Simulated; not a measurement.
# CH2ClGaO: one molecule under many settings, part 2 of 2

Gaussian basis; the settings change from run to run. The steps go on from the part before.

### Step 7. B3LYP5/def2-TZVPP

This run has finite nuclei.

in.yaml reads:

```yaml
crystal:
  periodic: [false, false, false]
  atoms:
    - {symbol: Cl, position_ang: [-0.445451, -2.179121, 0.848271]}
    - {symbol: Ga, position_ang: [-2.195724, -0.943085, 0.091201]}
    - {symbol: C, position_ang: [0.688603, 0.760123, -0.242203]}
    - {symbol: O, position_ang: [-0.489769, 0.889657, -0.455161]}
    - {symbol: H, position_ang: [1.091532, -0.164669, 0.202665]}
    - {symbol: H, position_ang: [1.393008, 1.572996, -0.491073]}
basis:
  gaussian: {orbitals: def2-TZVPP, nuclear_model: gaussian}
hamiltonian: {xc: {name: B3LYP5}}
output: {forces: true}
```

Started as:

```console
> dft run in.yaml --threads 2 --pin off --events-out ev --progress --plain --max-ram 4352MiB
```

Standard output:

```text
Functional definition: B3LYP5
  name "B3LYP5"
  cite "Stephens, Devlin, Chabalowski & Frisch, J. Phys. Chem. 98, 11623 (1994) doi:10.1021/j100096a001"
  cite "Becke, Phys. Rev. A 38, 3098 (1988) doi:10.1103/PhysRevA.38.3098"
  cite "Lee, Yang & Parr, Phys. Rev. B 37, 785 (1988) doi:10.1103/PhysRevB.37.785"
  cite "Vosko, Wilk & Nusair, Can. J. Phys. 58, 1200 (1980) doi:10.1139/p80-159"
  parameter a0 = 0.2
  parameter ax = 0.72
  parameter ac = 0.81
  exchange = (1 - a0 - ax)*slater_x + ax*b88_x + a0*exact_x
  correlation = (1 - ac)*vwn5_c + ac*lyp_c
1165 factors; their error is unknown
mean field evaluation 1: about -68010.9909 eV, gradient 4.8e1 eV
mean field evaluation 2: about -68002.1923 eV, gradient 8.4e1 eV
mean field evaluation 4: about -68014.9226 eV, gradient 4.3e0 eV
mean field evaluation 8: about -68014.9549 eV, gradient 2.8e-1 eV
mean field evaluation 16: about -68015.1280 eV, gradient 4.1e-4 eV
mean field -68015.12801548 eV, -2499.5098522594 hartree, gradient 1.2e-5 eV, S^2 0.000000; 0 other end points of the search recorded, 0 dependent functions left out
the calculation of the forces begins
reference -68015.12825702 eV, -2499.5098611357 hartree; 32, 32 occupied and 148, 148 virtual orbitals, 1165 factors
Total energy: -68015.12825702 eV, -2499.5098611357 hartree
Atom 0 at    -0.445451    -2.179121     0.848271 Å, force     0.171921    -0.188625     0.102777 eV/Å
Atom 1 at    -2.195724    -0.943085     0.091201 Å, force    -0.256536     0.076383    -0.066717 eV/Å
Atom 2 at     0.688603     0.760123    -0.242203 Å, force     0.357498    -0.007921     0.051371 eV/Å
Atom 3 at    -0.489769     0.889657    -0.455161 Å, force    -0.250540     0.086681    -0.070213 eV/Å
Atom 4 at     1.091532    -0.164669     0.202665 Å, force    -0.007113     0.071902    -0.031313 eV/Å
Atom 5 at     1.393008     1.572996    -0.491073 Å, force    -0.015230    -0.038420     0.014094 eV/Å
Dipole moment:     0.249090     0.512738    -0.183285 e Å
```

It took 4.8 s on 2 threads of Arm Neoverse V1, shared host; peak memory 0.44 GiB.

Largest force 0.361 eV/Å, dipole 2.88 D.

### Step 8. BLYP/def2-TZVPD

Set apart from the defaults: a grid of angular degree 23.

Edit in.yaml of step 7 so:

```diff
@@ -10,4 +10,3 @@
 basis:
-  gaussian: {orbitals: def2-TZVPP, nuclear_model: gaussian}
-hamiltonian: {xc: {name: B3LYP5}}
-output: {forces: true}
+  gaussian: {orbitals: def2-TZVPD, final_grid: {core_spheres: 8, valence_spheres: 7, degree: 23}}
+hamiltonian: {xc: {name: BLYP}}
```

The command is unchanged.

Standard output:

```text
Functional definition: BLYP
  name "BLYP"
  cite "Becke, Phys. Rev. A 38, 3098 (1988) doi:10.1103/PhysRevA.38.3098"
  cite "Lee, Yang & Parr, Phys. Rev. B 37, 785 (1988) doi:10.1103/PhysRevB.37.785"
  parameter beta = 0.0042
  parameter a = 0.04918
  parameter b = 0.132
  parameter c = 0.2533
  parameter d = 0.349
  exchange = b88_x(beta = beta)
  correlation = lyp_c(a = a, b = b, c = c, d = d)
1116 factors; their error is unknown
mean field evaluation 1: about -68015.9937 eV, gradient 5.8e1 eV
mean field evaluation 2: about -67985.2702 eV, gradient 1.3e2 eV
mean field evaluation 4: about -68021.4149 eV, gradient 1.2e1 eV
mean field evaluation 8: about -68021.6860 eV, gradient 1.2e-1 eV
mean field evaluation 16: about -68021.6451 eV, gradient 5.2e-4 eV
mean field -68021.64511705 eV, -2499.7493513245 hartree, gradient 7.9e-5 eV, S^2 0.000000; 0 other end points of the search recorded, 0 dependent functions left out
reference -68021.64545404 eV, -2499.7493637088 hartree; 32, 32 occupied and 163, 163 virtual orbitals, 1116 factors
Total energy: -68021.64545404 eV, -2499.7493637088 hartree
```

Wall time 2.2 s (2 threads of Arm Neoverse V1, shared host).

### Step 9. wPBEh/6-31G

Edit in.yaml of step 8 so:

```diff
@@ -10,3 +10,3 @@
 basis:
-  gaussian: {orbitals: def2-TZVPD, final_grid: {core_spheres: 8, valence_spheres: 7, degree: 23}}
-hamiltonian: {xc: {name: BLYP}}
+  gaussian: {orbitals: 6-31G}
+hamiltonian: {xc: {name: wPBEh}}
```

The command is unchanged.

Standard output:

```text
Functional definition: wPBEh
  name "wPBEh"
  cite "Heyd, Scuseria & Ernzerhof, J. Chem. Phys. 118, 8207 (2003) doi:10.1063/1.1564060"
  cite "Krukau, Vydrov, Izmaylov & Scuseria, J. Chem. Phys. 125, 224106 (2006) doi:10.1063/1.2404663"
  cite "Heyd & Scuseria, J. Chem. Phys. 120, 7274 (2004) doi:10.1063/1.1668634"
  cite "Ernzerhof & Perdew, J. Chem. Phys. 109, 3313 (1998) doi:10.1063/1.476928"
  cite "Perdew, Burke & Ernzerhof, Phys. Rev. Lett. 77, 3865 (1996) doi:10.1103/PhysRevLett.77.3865"
  parent pbe
  parameter a = 0.25
  parameter omega = 0.11/bohr
  exchange = wpbe_x - a*pbe_x_sr(omega) + a*exact_x_sr(omega)
  correlation = pbe_c
659 factors; integrals over basis functions are off by at most 4.0e-4 eV
75 factors; integrals over basis functions are off by at most 4.4e-7 eV
mean field evaluation 1: about -67990.4238 eV, gradient 3.7e1 eV
mean field evaluation 2: about -67982.0842 eV, gradient 7.5e1 eV
mean field evaluation 4: about -67993.2760 eV, gradient 3.0e0 eV
mean field evaluation 8: about -67993.3387 eV, gradient 1.2e-1 eV
mean field evaluation 16: about -67993.3387 eV, gradient 3.0e-6 eV
mean field -67993.33870315 eV, -2498.7091098006 hartree, gradient 3.0e-6 eV, S^2 0.000000; 0 other end points of the search recorded, 0 dependent functions left out
reference -67993.33874036 eV, -2498.7091111679 hartree; 32, 32 occupied and 32, 32 virtual orbitals, 659 factors
Total energy: -67993.33874036 eV, -2498.7091111679 hartree
```

Run time: 1.6 s. Hardware: 2 threads of Arm Neoverse V1, shared host.

### Step 10. wB97/def2-mTZVPP

This run has multiplicity 3, restricted open-shell orbitals, a grid of angular degree 47.

Edit in.yaml of step 9 so:

```diff
@@ -10,3 +10,5 @@
 basis:
-  gaussian: {orbitals: 6-31G}
-hamiltonian: {xc: {name: wPBEh}}
+  gaussian: {orbitals: def2-mTZVPP, final_grid: {core_spheres: 20, valence_spheres: 16, degree: 47}}
+magnetization: {spin_polarized: false, initial_magnetization: 2}
+hamiltonian: {xc: {name: wB97}}
+output: {forces: true}
```

Launched as before.

Standard output:

```text
Functional definition: wB97
  name "wB97"
  cite "Chai & Head-Gordon, J. Chem. Phys. 128, 084106 (2008) doi:10.1063/1.2834918"
  cite "Becke, J. Chem. Phys. 107, 8554 (1997) doi:10.1063/1.475007"
  parameter omega = 0.4/bohr
  parameter cx1 = 1.13116
  parameter cx2 = -2.74915
  parameter cx3 = 12.0900
  parameter cx4 = -5.71642
  parameter css1 = -2.55352
  parameter css2 = 11.8926
  parameter css3 = -26.9452
  parameter css4 = 17.0927
  parameter cos1 = 3.99051
  parameter cos2 = -17.0066
  parameter cos3 = 1.07292
  parameter cos4 = 8.88211
  # The coefficients of nought are those of the uniform gas.
  exchange = spin_sum(e_x_unif_sr(omega)*poly(b97_u_x, 1, cx1, cx2, cx3, cx4)) + exact_x_lr(omega)
  correlation = spin_sum(e_c_pw_same_spin*poly(b97_u_same, 1, css1, css2, css3, css4))
      + integral(e_c_pw_opposite_spin*poly(b97_u_opposite, 1, cos1, cos2, cos3, cos4))
1088 factors; their error is unknown
368 factors; integrals over basis functions are off by at most 2.6e-5 eV
mean field evaluation 1: about -68011.5632 eV, gradient 5.4e1 eV
mean field evaluation 2: about -67976.8444 eV, gradient 1.2e2 eV
mean field evaluation 4: about -68018.8805 eV, gradient 8.4e0 eV
mean field evaluation 8: about -68019.4285 eV, gradient 5.2e-1 eV
mean field evaluation 16: about -68019.4160 eV, gradient 2.3e-3 eV
mean field evaluation 32: about -68012.4680 eV, gradient 3.5e1 eV
mean field evaluation 64: about -68018.5141 eV, gradient 2.1e-1 eV
mean field -68019.52894733 eV, -2499.6715835218 hartree, gradient 1.2e-5 eV, S^2 2.000000; 4 other end points of the search recorded, 0 dependent functions left out
the calculation of the forces begins
reference -68019.52894065 eV, -2499.6715832761 hartree; 33, 31 occupied and 83, 85 virtual orbitals, 1088 factors
Total energy: -68019.52894065 eV, -2499.6715832761 hartree
Atom 0 at    -0.445451    -2.179121     0.848271 Å, force    -0.192497    -0.023362    -0.015921 eV/Å
Atom 1 at    -2.195724    -0.943085     0.091201 Å, force     0.047498    -0.166382     0.076698 eV/Å
Atom 2 at     0.688603     0.760123    -0.242203 Å, force     7.092157    -0.544995     1.182440 eV/Å
Atom 3 at    -0.489769     0.889657    -0.455161 Å, force    -6.497147     0.739673    -1.184919 eV/Å
Atom 4 at     1.091532    -0.164669     0.202665 Å, force    -0.174534     0.167615    -0.094237 eV/Å
Atom 5 at     1.393008     1.572996    -0.491073 Å, force    -0.275477    -0.172549     0.035940 eV/Å
Dipole moment:    -0.103490     0.424222    -0.193112 e Å
```

Wall time 22 s (2 threads of Arm Neoverse V1, shared host); peak memory 0.36 GiB.

Largest force 7.211 eV/Å, dipole 2.29 D.

### Step 11. All runs side by side

```tsv
level	charge	multiplicity	geometry	functions	energy (eV)	time
wB97X/aug-pcseg-2	0	1	relaxed	247	-68021.839	22 s
r2SCAN/def2-TZVPP	0	1	shaken	180	-68008.753	7 s
RPBE/cc-pVTZ-DK	0	1	relaxed	165	-68576.983	2.4 s
B3LYP/def2-TZVPD	0	1	relaxed, point charge	195	-68022.563	4.6 s
B3LYP5/6-31G*	0	3	scaled	88	-68001.190	8 s
B3LYP5/def2-TZVPP	0	1	relaxed	180	-68015.128	4.8 s
BLYP/def2-TZVPD	0	1	relaxed	195	-68021.645	2.2 s
wPBEh/6-31G	0	1	relaxed	64	-67993.339	1.6 s
wB97/def2-mTZVPP	0	3	relaxed	116	-68019.529	22 s
```

### Step 12. Results

What follows sums up all 2 parts.

| quantity | value |
| --- | --- |
| runs | 9 |
| quickest | wPBEh/6-31G, 1.6 s |
| slowest | wB97/def2-mTZVPP, 22 s |
| spread of total energies, same state and geometry | 583.6 eV |
| dipole, same state and geometry | 2.88 to 2.97 D |

wB97/def2-mTZVPP took 14 times as long as wPBEh/6-31G. The jobs differ in tasks and options as well as level. Total energies at one charge and spin differ by 584 eV between levels, so only differences within one level mean anything. Some of these runs are scalar-relativistic and others not, which shifts the totals of all-electron atoms past neon by eV; core potentials, where a basis has them, take the core out of the total altogether. At the PBE0-D4/def2-TZVP geometry and in the same state, runs without warnings or point charges leave forces up to 0.36 eV/Å (B3LYP5/def2-TZVPP).
